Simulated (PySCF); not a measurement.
# From one method to the next for SnH, part 2 of 2


**4. MP2 (UHF)**

Edit 2 changes step after the SCF: nevpt2 → mp2; SCF type: ROHF → UHF; frozen orbitals: none → 4.

input.py reads:

```python
from pyscf import gto, scf, mp

mol = gto.M(
    atom='Sn 0 0 0; H 0 0 1.503',
    basis='def2-svp',
    ecp={'Sn': 'def2-svp'},
    charge=0,
    spin=1,
    verbose=4,
)
mf = scf.UHF(mol)
mf.kernel()
mp.MP2(mf, frozen=4).kernel()
mf.dip_moment()
print('orbital energies (hartree):', [e[max(0, n-3):n+3].round(4) for e, n in zip(mf.mo_energy, mol.nelec)])
```

The run is started by

```bash
$ OMP_NUM_THREADS=1 python input.py
```

The log of the run:

```text
[... 36 set-up lines left out, the same as in an earlier log ...]
init E= -190.651004773246

[... the frontier-level lines of each cycle are left out ...]

cycle= 1 E= -213.488058949241  delta_E= -22.8  |g|= 0.949  |ddm|= 4.18
cycle= 2 E= -213.854191384545  delta_E= -0.366  |g|= 0.299  |ddm|=  2.1
cycle= 3 E= -213.873729318227  delta_E= -0.0195  |g|= 0.0167  |ddm|= 0.222
cycle= 4 E= -213.874182916219  delta_E= -0.000454  |g|= 0.00575  |ddm|= 0.0674
cycle= 5 E= -213.87424540608  delta_E= -6.25e-05  |g|= 0.00134  |ddm|= 0.0308
cycle= 6 E= -213.874249378995  delta_E= -3.97e-06  |g|= 0.000444  |ddm|= 0.00807
cycle= 7 E= -213.874249893677  delta_E= -5.15e-07  |g|= 0.000119  |ddm|= 0.00348
cycle= 8 E= -213.87424993315  delta_E= -3.95e-08  |g|= 4.95e-05  |ddm|= 0.000638
cycle= 9 E= -213.874249941442  delta_E= -8.29e-09  |g|= 1.98e-05  |ddm|= 0.00029
cycle= 10 E= -213.874249942981  delta_E= -1.54e-09  |g|= 2.6e-06  |ddm|= 0.000176
cycle= 11 E= -213.874249943  delta_E= -1.96e-11  |g|= 6.41e-07  |ddm|= 1.86e-05
Extra cycle  E= -213.874249943001  delta_E= -5.97e-13  |g|= 3.1e-07  |ddm|= 2.2e-06
converged SCF energy = -213.874249943001  <S^2> = 0.76124762  2S+1 = 2.0112162

******** <class 'pyscf.mp.ump2.UMP2'> ********
nocc = (np.int64(8), np.int64(7)), nmo = (27, 27)
frozen orbitals 4
E(UMP2) = -213.952677129849  E_corr = -0.0784271868477943
E(SCS-UMP2) = -213.954611709145  E_corr = -0.0803617661436375
E_corr(same-spin) = -0.0158663747004412
E_corr(oppo-spin) = -0.0625608121473531
Dipole moment(X, Y, Z, Debye):  0.00000,  0.00000,  0.67608
orbital energies (hartree): [array([-0.6373, -0.357 , -0.2592, -0.0063,  0.159 ,  0.2598]), array([-1.292 , -0.5945, -0.3338,  0.0084,  0.0475,  0.176 ])]
```

Wall time 0.69 s (1 thread of Arm Neoverse V2, shared host).

Result: E(SCF) = -213.874250 Eh (-0.0857 eV from the base), 11 cycles, E(MP2) − E(SCF) = -0.07843 Eh, ⟨S²⟩ = 0.761, μ = 0.68 D (of the SCF density).

**5. CASCI**

Edit 3 changes step after the SCF: nevpt2 → casci; active space: 7 electrons in 6 orbitals → 5 electrons in 4 orbitals.

input.py reads:

```python
from pyscf import gto, scf, mcscf

mol = gto.M(
    atom='Sn 0 0 0; H 0 0 1.503',
    basis='def2-svp',
    ecp={'Sn': 'def2-svp'},
    charge=0,
    spin=1,
    verbose=4,
)
mf = scf.ROHF(mol)
mf.kernel()
mc = mcscf.CASCI(mf, 4, 5)
mc.kernel()
mc.analyze()
mf.dip_moment()
print('orbital energies (hartree):', mf.mo_energy[..., max(0, mol.nelec[1]-3):mol.nelec[0]+3].round(4))
```

The run is started by

```bash
$ OMP_NUM_THREADS=1 python input.py
```

The log of the run:

```text
[... 36 set-up lines left out, the same as in an earlier log ...]
init E= -190.651004773246

WARN: HOMO -0.666760469413635 >= LUMO -0.666760469413624

cycle= 1 E= -213.488058949241  delta_E= -22.8  |g|=  1.3  |ddm|= 4.18
  HOMO = 0.0187579970077287  LUMO = 0.0794441549463283  gap/eV = 1.65135
cycle= 2 E= -213.845760775818  delta_E= -0.358  |g|= 0.439  |ddm|= 2.19
  HOMO = -0.0908126490420917  LUMO = 0.00658996521344068  gap/eV = 2.65046
cycle= 3 E= -213.870774579656  delta_E= -0.025  |g|= 0.0178  |ddm|= 0.295
  HOMO = -0.100372212975507  LUMO = 0.00137078861077367  gap/eV = 2.76857
cycle= 4 E= -213.871072049307  delta_E= -0.000297  |g|= 0.0051  |ddm|= 0.0627
  HOMO = -0.100699120008123  LUMO = 0.00071134529085537  gap/eV = 2.75952
cycle= 5 E= -213.871102151307  delta_E= -3.01e-05  |g|= 0.000405  |ddm|= 0.026
  HOMO = -0.100705484016813  LUMO = 0.000717891085111333  gap/eV = 2.75987
cycle= 6 E= -213.871102283249  delta_E= -1.32e-07  |g|= 7.51e-05  |ddm|= 0.00175
  HOMO = -0.100708985943012  LUMO = 0.000713313374458124  gap/eV = 2.75984
cycle= 7 E= -213.871102288091  delta_E= -4.84e-09  |g|= 1.35e-05  |ddm|= 0.000319
  HOMO = -0.10070999517556  LUMO = 0.000712271050252511  gap/eV = 2.75984
cycle= 8 E= -213.871102288258  delta_E= -1.67e-10  |g|= 2.29e-06  |ddm|= 6.22e-05
  HOMO = -0.100710160037273  LUMO = 0.000712223121838385  gap/eV = 2.75984
Extra cycle  E= -213.871102288263  delta_E= -4.46e-12  |g|= 7.93e-07  |ddm|= 7.57e-06
converged SCF energy = -213.871102288263

******** <class 'pyscf.mcscf.casci.CASCI'> ********
CAS (3e+2e, 4o), ncore = 9, nvir = 18
natorb = False
canonicalization = True
sorting_mo_energy = False
******** <class 'pyscf.fci.direct_spin1.FCISolver'> ********
max. cycles = 200
conv_tol = 1e-08
davidson only = False
linear dependence = 1e-12
level shift = 0.001
max iter space = 12
nroots = 1
pspace_size = 400
spin = None
Density matrix diagonal elements [1.99378543 1.98379037 1.         0.0224242 ]
CASCI converged
CASCI E = -213.876461872320  E(CI) = -5.22756711715317  S^2 = 0.7500000
Natural occ [1.99947527 1.97810053 1.         0.0224242 ]
Natural orbital (expansion on meta-Lowdin AOs) in CAS space
               #1        #2        #3        #4
0 Sn 4s          0.00863   0.02252   0.00000   0.00000
0 Sn 5s         -0.29842  -0.92559   0.00000  -0.00000
0 Sn 6s          0.10918  -0.00494   0.00000   0.00000
0 Sn 7s         -0.01331   0.09369  -0.00000   0.00000
0 Sn 4px        -0.01096  -0.00731   0.00000  -0.00000
0 Sn 4py         0.00000   0.00000   0.09877   0.00800
0 Sn 4pz         0.00000  -0.00000  -0.00961   0.08227
0 Sn 5px         0.16056  -0.09659   0.00000  -0.00000
0 Sn 5py        -0.00000  -0.00000  -0.04052  -0.00319
0 Sn 5pz         0.00000   0.00000   0.00394  -0.03279
0 Sn 6px         0.09723  -0.06496   0.00000  -0.00000
0 Sn 6py         0.00000  -0.00000  -0.98509  -0.09515
0 Sn 6pz         0.00000  -0.00000  -0.09581   0.97832
0 Sn 7px         0.23813  -0.23667   0.00000  -0.00000
0 Sn 7py        -0.00000  -0.00000   0.00372   0.01308
0 Sn 7pz         0.00000  -0.00000  -0.00036   0.13447
0 Sn 4dxy        0.00000   0.00000   0.00110  -0.00936
0 Sn 4dyz       -0.16655   0.03557  -0.00000  -0.00000
0 Sn 4dz^2      -0.00000  -0.00000   0.01132   0.00091
0 Sn 4dxz       -0.00175  -0.00187  -0.00000  -0.00000
0 Sn 4dx2-y2    -0.00052  -0.00055  -0.00000   0.00000
0 Sn 5dxy       -0.00000  -0.00000  -0.00142   0.01000
0 Sn 5dyz       -0.04528   0.03463  -0.00000   0.00000
0 Sn 5dz^2      -0.00000  -0.00000  -0.01459  -0.00097
0 Sn 5dxz       -0.00278  -0.00291  -0.00000  -0.00000
0 Sn 5dx2-y2    -0.00038  -0.00040   0.00000  -0.00000
1 H 1s           0.87483  -0.20129   0.00000  -0.00000
1 H 2s           0.06382  -0.13820   0.00000   0.00000
1 H 2px         -0.00000   0.00000   0.09205   0.00837
1 H 2py         -0.00000  -0.00000  -0.00895   0.08606
1 H 2pz         -0.08665   0.04763  -0.00000   0.00000
<mo_coeff-mcscf|mo_coeff-hf>  1      1        0.99999990
<mo_coeff-mcscf|mo_coeff-hf>  2      2        0.99999997
<mo_coeff-mcscf|mo_coeff-hf>  3      3        0.99999997
<mo_coeff-mcscf|mo_coeff-hf>  4      4        0.99999986
<mo_coeff-mcscf|mo_coeff-hf>  5      5        0.99998496
<mo_coeff-mcscf|mo_coeff-hf>  6      6        1.00000000
<mo_coeff-mcscf|mo_coeff-hf>  7      7        0.99999997
<mo_coeff-mcscf|mo_coeff-hf>  8      8        0.99998496
<mo_coeff-mcscf|mo_coeff-hf>  9      9        0.99999997
<mo_coeff-mcscf|mo_coeff-hf>  10     10       1.00000000
<mo_coeff-mcscf|mo_coeff-hf>  11     11       1.00000000
<mo_coeff-mcscf|mo_coeff-hf>  12     12       1.00000000
<mo_coeff-mcscf|mo_coeff-hf>  13     13       1.00000000
<mo_coeff-mcscf|mo_coeff-hf>  14     14       0.99999618
<mo_coeff-mcscf|mo_coeff-hf>  15     15       0.99998723
<mo_coeff-mcscf|mo_coeff-hf>  16     16       0.99998772
<mo_coeff-mcscf|mo_coeff-hf>  17     17       0.99999853
<mo_coeff-mcscf|mo_coeff-hf>  18     18       0.99999930
<mo_coeff-mcscf|mo_coeff-hf>  19     19       0.99999851
<mo_coeff-mcscf|mo_coeff-hf>  20     20       0.99999927
<mo_coeff-mcscf|mo_coeff-hf>  21     21       0.99999980
<mo_coeff-mcscf|mo_coeff-hf>  22     22       1.00000000
<mo_coeff-mcscf|mo_coeff-hf>  23     23       0.99999556
<mo_coeff-mcscf|mo_coeff-hf>  24     24       0.99999885
<mo_coeff-mcscf|mo_coeff-hf>  25     25       0.99999998
<mo_coeff-mcscf|mo_coeff-hf>  26     26       0.99999997
<mo_coeff-mcscf|mo_coeff-hf>  27     27       0.99999998
<mo_coeff-mcscf|mo_coeff-hf>  28     28       1.00000000
<mo_coeff-mcscf|mo_coeff-hf>  29     29       1.00000000
<mo_coeff-mcscf|mo_coeff-hf>  30     30       1.00000000
<mo_coeff-mcscf|mo_coeff-hf>  31     31       1.00000000
** Largest CI components **
  [alpha occ-orbitals] [beta occ-orbitals]            CI coefficient
  [0 1 2]              [0 1]                           0.994378148361
 ** Mulliken pop on meta-lowdin orthogonal AOs  **
 ** Mulliken pop  **
pop of  0 Sn 4s           1.79176
pop of  0 Sn 5s           1.87582
pop of  0 Sn 6s           0.09993
pop of  0 Sn 7s           0.14788
pop of  0 Sn 4px          0.02519
pop of  0 Sn 4py          0.40228
pop of  0 Sn 4pz          0.39154
pop of  0 Sn 5px          1.84803
pop of  0 Sn 5py          1.60884
pop of  0 Sn 5pz          1.60839
pop of  0 Sn 6px          0.15770
pop of  0 Sn 6py          0.97073
pop of  0 Sn 6pz          0.03079
pop of  0 Sn 7px          0.27776
pop of  0 Sn 7py          0.00018
pop of  0 Sn 7pz          0.00062
pop of  0 Sn 4dxy         1.75811
pop of  0 Sn 4dyz         1.77416
pop of  0 Sn 4dz^2        1.75719
pop of  0 Sn 4dxz         1.76109
pop of  0 Sn 4dx2-y2      1.99880
pop of  0 Sn 5dxy         0.22673
pop of  0 Sn 5dyz         0.14411
pop of  0 Sn 5dz^2        0.22779
pop of  0 Sn 5dxz         0.23890
pop of  0 Sn 5dx2-y2      0.00120
pop of  1 H 1s            1.74101
pop of  1 H 2s            0.05010
pop of  1 H 2px           0.02383
pop of  1 H 2py           0.01540
pop of  1 H 2pz           0.04414
 ** Mulliken atomic charges  **
charge of    0Sn =      0.87448
charge of    1H =     -0.87448
Mulliken spin population analysis on meta-Lowdin AOs:
 ** Mulliken pop on meta-lowdin orthogonal AOs  **
 ** Mulliken pop  **
pop of  0 Sn 4s           0.00000
pop of  0 Sn 5s           0.00015
pop of  0 Sn 6s          -0.00000
pop of  0 Sn 7s          -0.00000
pop of  0 Sn 4px          0.00000
pop of  0 Sn 4py          0.00976
pop of  0 Sn 4pz          0.00009
pop of  0 Sn 5px         -0.00001
pop of  0 Sn 5py          0.00164
pop of  0 Sn 5pz          0.00002
pop of  0 Sn 6px         -0.00000
pop of  0 Sn 6py          0.97039
pop of  0 Sn 6pz          0.00918
pop of  0 Sn 7px         -0.00003
pop of  0 Sn 7py          0.00001
pop of  0 Sn 7pz          0.00000
pop of  0 Sn 4dxy         0.00000
pop of  0 Sn 4dyz        -0.00000
pop of  0 Sn 4dz^2        0.00013
pop of  0 Sn 4dxz         0.00000
pop of  0 Sn 4dx2-y2      0.00000
pop of  0 Sn 5dxy         0.00000
pop of  0 Sn 5dyz        -0.00000
pop of  0 Sn 5dz^2        0.00021
pop of  0 Sn 5dxz         0.00000
pop of  0 Sn 5dx2-y2      0.00000
pop of  1 H 1s           -0.00008
pop of  1 H 2s           -0.00000
pop of  1 H 2px           0.00847
pop of  1 H 2py           0.00008
pop of  1 H 2pz          -0.00000
 ** Mulliken atomic charges  **
charge of    0Sn =     21.00847
charge of    1H =      0.99153
spop of 0 Sn 4s         0.00000
spop of 0 Sn 5s         0.00015
spop of 0 Sn 6s        -0.00000
spop of 0 Sn 7s        -0.00000
spop of 0 Sn 4px        0.00000
spop of 0 Sn 4py        0.00976
spop of 0 Sn 4pz        0.00009
spop of 0 Sn 5px       -0.00001
spop of 0 Sn 5py        0.00164
spop of 0 Sn 5pz        0.00002
spop of 0 Sn 6px       -0.00000
spop of 0 Sn 6py        0.97039
spop of 0 Sn 6pz        0.00918
spop of 0 Sn 7px       -0.00003
spop of 0 Sn 7py        0.00001
spop of 0 Sn 7pz        0.00000
spop of 0 Sn 4dxy       0.00000
spop of 0 Sn 4dyz      -0.00000
spop of 0 Sn 4dz^2      0.00013
spop of 0 Sn 4dxz       0.00000
spop of 0 Sn 4dx2-y2    0.00000
spop of 0 Sn 5dxy       0.00000
spop of 0 Sn 5dyz      -0.00000
spop of 0 Sn 5dz^2      0.00021
spop of 0 Sn 5dxz       0.00000
spop of 0 Sn 5dx2-y2    0.00000
spop of 1 H 1s         -0.00008
spop of 1 H 2s         -0.00000
spop of 1 H 2px         0.00847
spop of 1 H 2py         0.00008
spop of 1 H 2pz        -0.00000
Mulliken atomic spins:
spin of  0Sn =      0.99153
spin of  1H =      0.00847
Dipole moment(X, Y, Z, Debye):  0.00000, -0.00000,  0.68415
orbital energies (hartree): [-1.2953e+00 -6.1490e-01 -3.4580e-01 -1.0070e-01  7.0000e-04  1.6730e-01
  2.6700e-01]
```

Run time: 0.8 s. Hardware: 1 thread of Arm Neoverse V2, shared host.

Outcome: E(SCF) = -213.871102 Eh (no change), 8 cycles, E(CAS) − E(SCF) = -0.00536 Eh, μ = 0.68 D (of the SCF density).

Natural occupations of the active orbitals: 2.00, 1.98, 1.00, 0.02. All lie within 0.1 of a whole number.

**6. Mn15l (ROKS)**

Edit 4 changes functional: none (Hartree–Fock) → mn15l; SCF type: ROHF → ROKS; step after the SCF: nevpt2 → analyze.

input.py reads:

```python
from pyscf import gto, dft

mol = gto.M(
    atom='Sn 0 0 0; H 0 0 1.503',
    basis='def2-svp',
    ecp={'Sn': 'def2-svp'},
    charge=0,
    spin=1,
    verbose=4,
)
mf = dft.ROKS(mol, xc='mn15l')
mf.kernel()
mf.mulliken_pop()
mf.dip_moment()
print('orbital energies (hartree):', mf.mo_energy[..., max(0, mol.nelec[1]-3):mol.nelec[0]+3].round(4))
```

The run is started by

```bash
$ OMP_NUM_THREADS=1 python input.py
```

The log of the run:

```text
[... 20 set-up lines left out, the same as in an earlier log ...]
******** <class 'pyscf.dft.roks.ROKS'> ********
method = ROKS
[... 13 set-up lines left out, the same as in an earlier log ...]
XC library pyscf.dft.libxc version 7.0.0
    S. Lehtola, C. Steigemann, M. J.T. Oliveira, and M. A.L. Marques.,  SoftwareX 7, 1–5 (2018)
XC functionals = mn15l
    H. S. Yu, X. He, and D. G. Truhlar.,  J. Chem. Theory Comput. 12, 1280-1293 (2016)
    H. S. Yu, X. He, and D. G. Truhlar.,  J. Chem. Theory Comput. 12, 1280-1293 (2016)
radial grids:
    Treutler-Ahlrichs [JCP 102, 346 (1995); DOI:10.1063/1.469408] (M4) radial grids
[... 1 set-up line left out, the same as in an earlier log ...]
becke partition: Becke, JCP 88, 2547 (1988); DOI:10.1063/1.454033
pruning grids: <function nwchem_prune>
grids dens level: 3
symmetrized grids: False
atomic radii adjust function: <function treutler_atomic_radii_adjust>
small_rho_cutoff = 0
[... 1 set-up line left out, the same as in an earlier log ...]
tot grids = 31768
init E= -191.63669563934

WARN: HOMO -0.752277298491712 >= LUMO -0.752277298491702

cycle= 1 E= -213.42228775618  delta_E= -21.8  |g|= 1.97  |ddm|= 4.59

WARN: HOMO 0.0152735989868429 >= LUMO -0.004397029874875

cycle= 2 E= -213.582855511216  delta_E= -0.161  |g|= 1.78  |ddm|= 3.82
  HOMO = -0.129863261616165  LUMO = -0.11095084235111  gap/eV = 0.51463
cycle= 3 E= -214.102283538226  delta_E= -0.519  |g|= 0.107  |ddm|= 1.88

WARN: HOMO -0.111250777548575 >= LUMO -0.125001325546235

cycle= 4 E= -214.105946759238  delta_E= -0.00366  |g|= 0.00864  |ddm|= 0.202

WARN: HOMO -0.114572411425181 >= LUMO -0.129975432739582

cycle= 5 E= -214.105974478093  delta_E= -2.77e-05  |g|= 0.00296  |ddm|= 0.0178

WARN: HOMO -0.114096887008682 >= LUMO -0.129530145712804

cycle= 6 E= -214.105978527096  delta_E= -4.05e-06  |g|= 0.000821  |ddm|= 0.0067

WARN: HOMO -0.114005677066541 >= LUMO -0.129435337857646

cycle= 7 E= -214.10597888317  delta_E= -3.56e-07  |g|= 7.28e-05  |ddm|= 0.00166

WARN: HOMO -0.114020657116352 >= LUMO -0.129459046798945

cycle= 8 E= -214.105978885139  delta_E= -1.97e-09  |g|= 2.07e-06  |ddm|= 0.000147

WARN: HOMO -0.114020311945065 >= LUMO -0.129458651196529

cycle= 9 E= -214.10597888514  delta_E= -1.19e-12  |g|= 2.76e-07  |ddm|= 3.11e-06

WARN: HOMO -0.114020301667647 >= LUMO -0.129458610713949

Extra cycle  E= -214.10597888514  delta_E= 2.27e-13  |g|= 1.34e-07  |ddm|= 1.6e-06
converged SCF energy = -214.10597888514
 ** Mulliken pop  **
pop of  0 Sn 4s           1.59469
pop of  0 Sn 5s           0.43183
pop of  0 Sn 6s           1.28349
pop of  0 Sn 7s           0.59483
pop of  0 Sn 4px          1.09379
pop of  0 Sn 4py          1.09013
pop of  0 Sn 4pz          1.07497
pop of  0 Sn 5px          0.90046
pop of  0 Sn 5py          0.90576
pop of  0 Sn 5pz          0.92748
pop of  0 Sn 6px          0.18331
pop of  0 Sn 6py          0.27485
pop of  0 Sn 6pz          0.57673
pop of  0 Sn 7px          0.21671
pop of  0 Sn 7py          0.33136
pop of  0 Sn 7pz          0.34174
pop of  0 Sn 4dxy         1.93944
pop of  0 Sn 4dyz         1.93681
pop of  0 Sn 4dz^2        1.92997
pop of  0 Sn 4dxz         1.93662
pop of  0 Sn 4dx2-y2      1.93842
pop of  0 Sn 5dxy         0.06100
pop of  0 Sn 5dyz         0.06298
pop of  0 Sn 5dz^2        0.08034
pop of  0 Sn 5dxz         0.06286
pop of  0 Sn 5dx2-y2      0.06160
pop of  1 H 1s            0.78370
pop of  1 H 2s            0.36802
pop of  1 H 2px           0.00194
pop of  1 H 2py           0.00241
pop of  1 H 2pz           0.01174
 ** Mulliken atomic charges  **
charge of    0Sn =      0.16782
charge of    1H =     -0.16782
Dipole moment(X, Y, Z, Debye):  0.00000, -0.00000,  0.40497
orbital energies (hartree): [-0.9625 -0.4493 -0.2302 -0.1295 -0.114   0.0615  0.137 ]
```

Run time: 2.2 s. Hardware: 1 thread of Arm Neoverse V2, shared host; peak memory 0.16 GiB.

This run: E(SCF) = -214.105979 Eh, 9 cycles, μ = 0.40 D.

**7. Side by side**

What follows sums up all 2 parts.

```tsv
run	E(SCF) (hartree)	from base (eV)	cycles	gap, α spin (eV)	SCF dipole (D)	after the SCF
base	-213.871102	0	8	n/a	0.68	NEVPT2 correlation -2.811 eV (from the SCF energy, the CASSCF gain included)
MP2 (UHF)	-213.874250	-0.0857	11	6.88	0.68	MP2 correlation -2.602 eV
MP2 (UHF)	-213.874250	-0.0857	11	6.88	0.68	MP2 correlation -2.134 eV, core frozen
CASCI	-213.871102	0.0000	8	n/a	0.68	CASCI correlation -0.146 eV
mn15l (ROKS)	-214.105979	not comparable	9	n/a	0.40	n/a
```

Wall time on 1 thread of Arm Neoverse V2, shared host, start-up included: base 1.7 s; MP2 (UHF) 0.68 s; MP2 (UHF) 0.69 s; CASCI 0.8 s; mn15l (ROKS) 2.2 s.

What this shows: Total energies of different functionals can't be compared with each other; differences within one functional can.
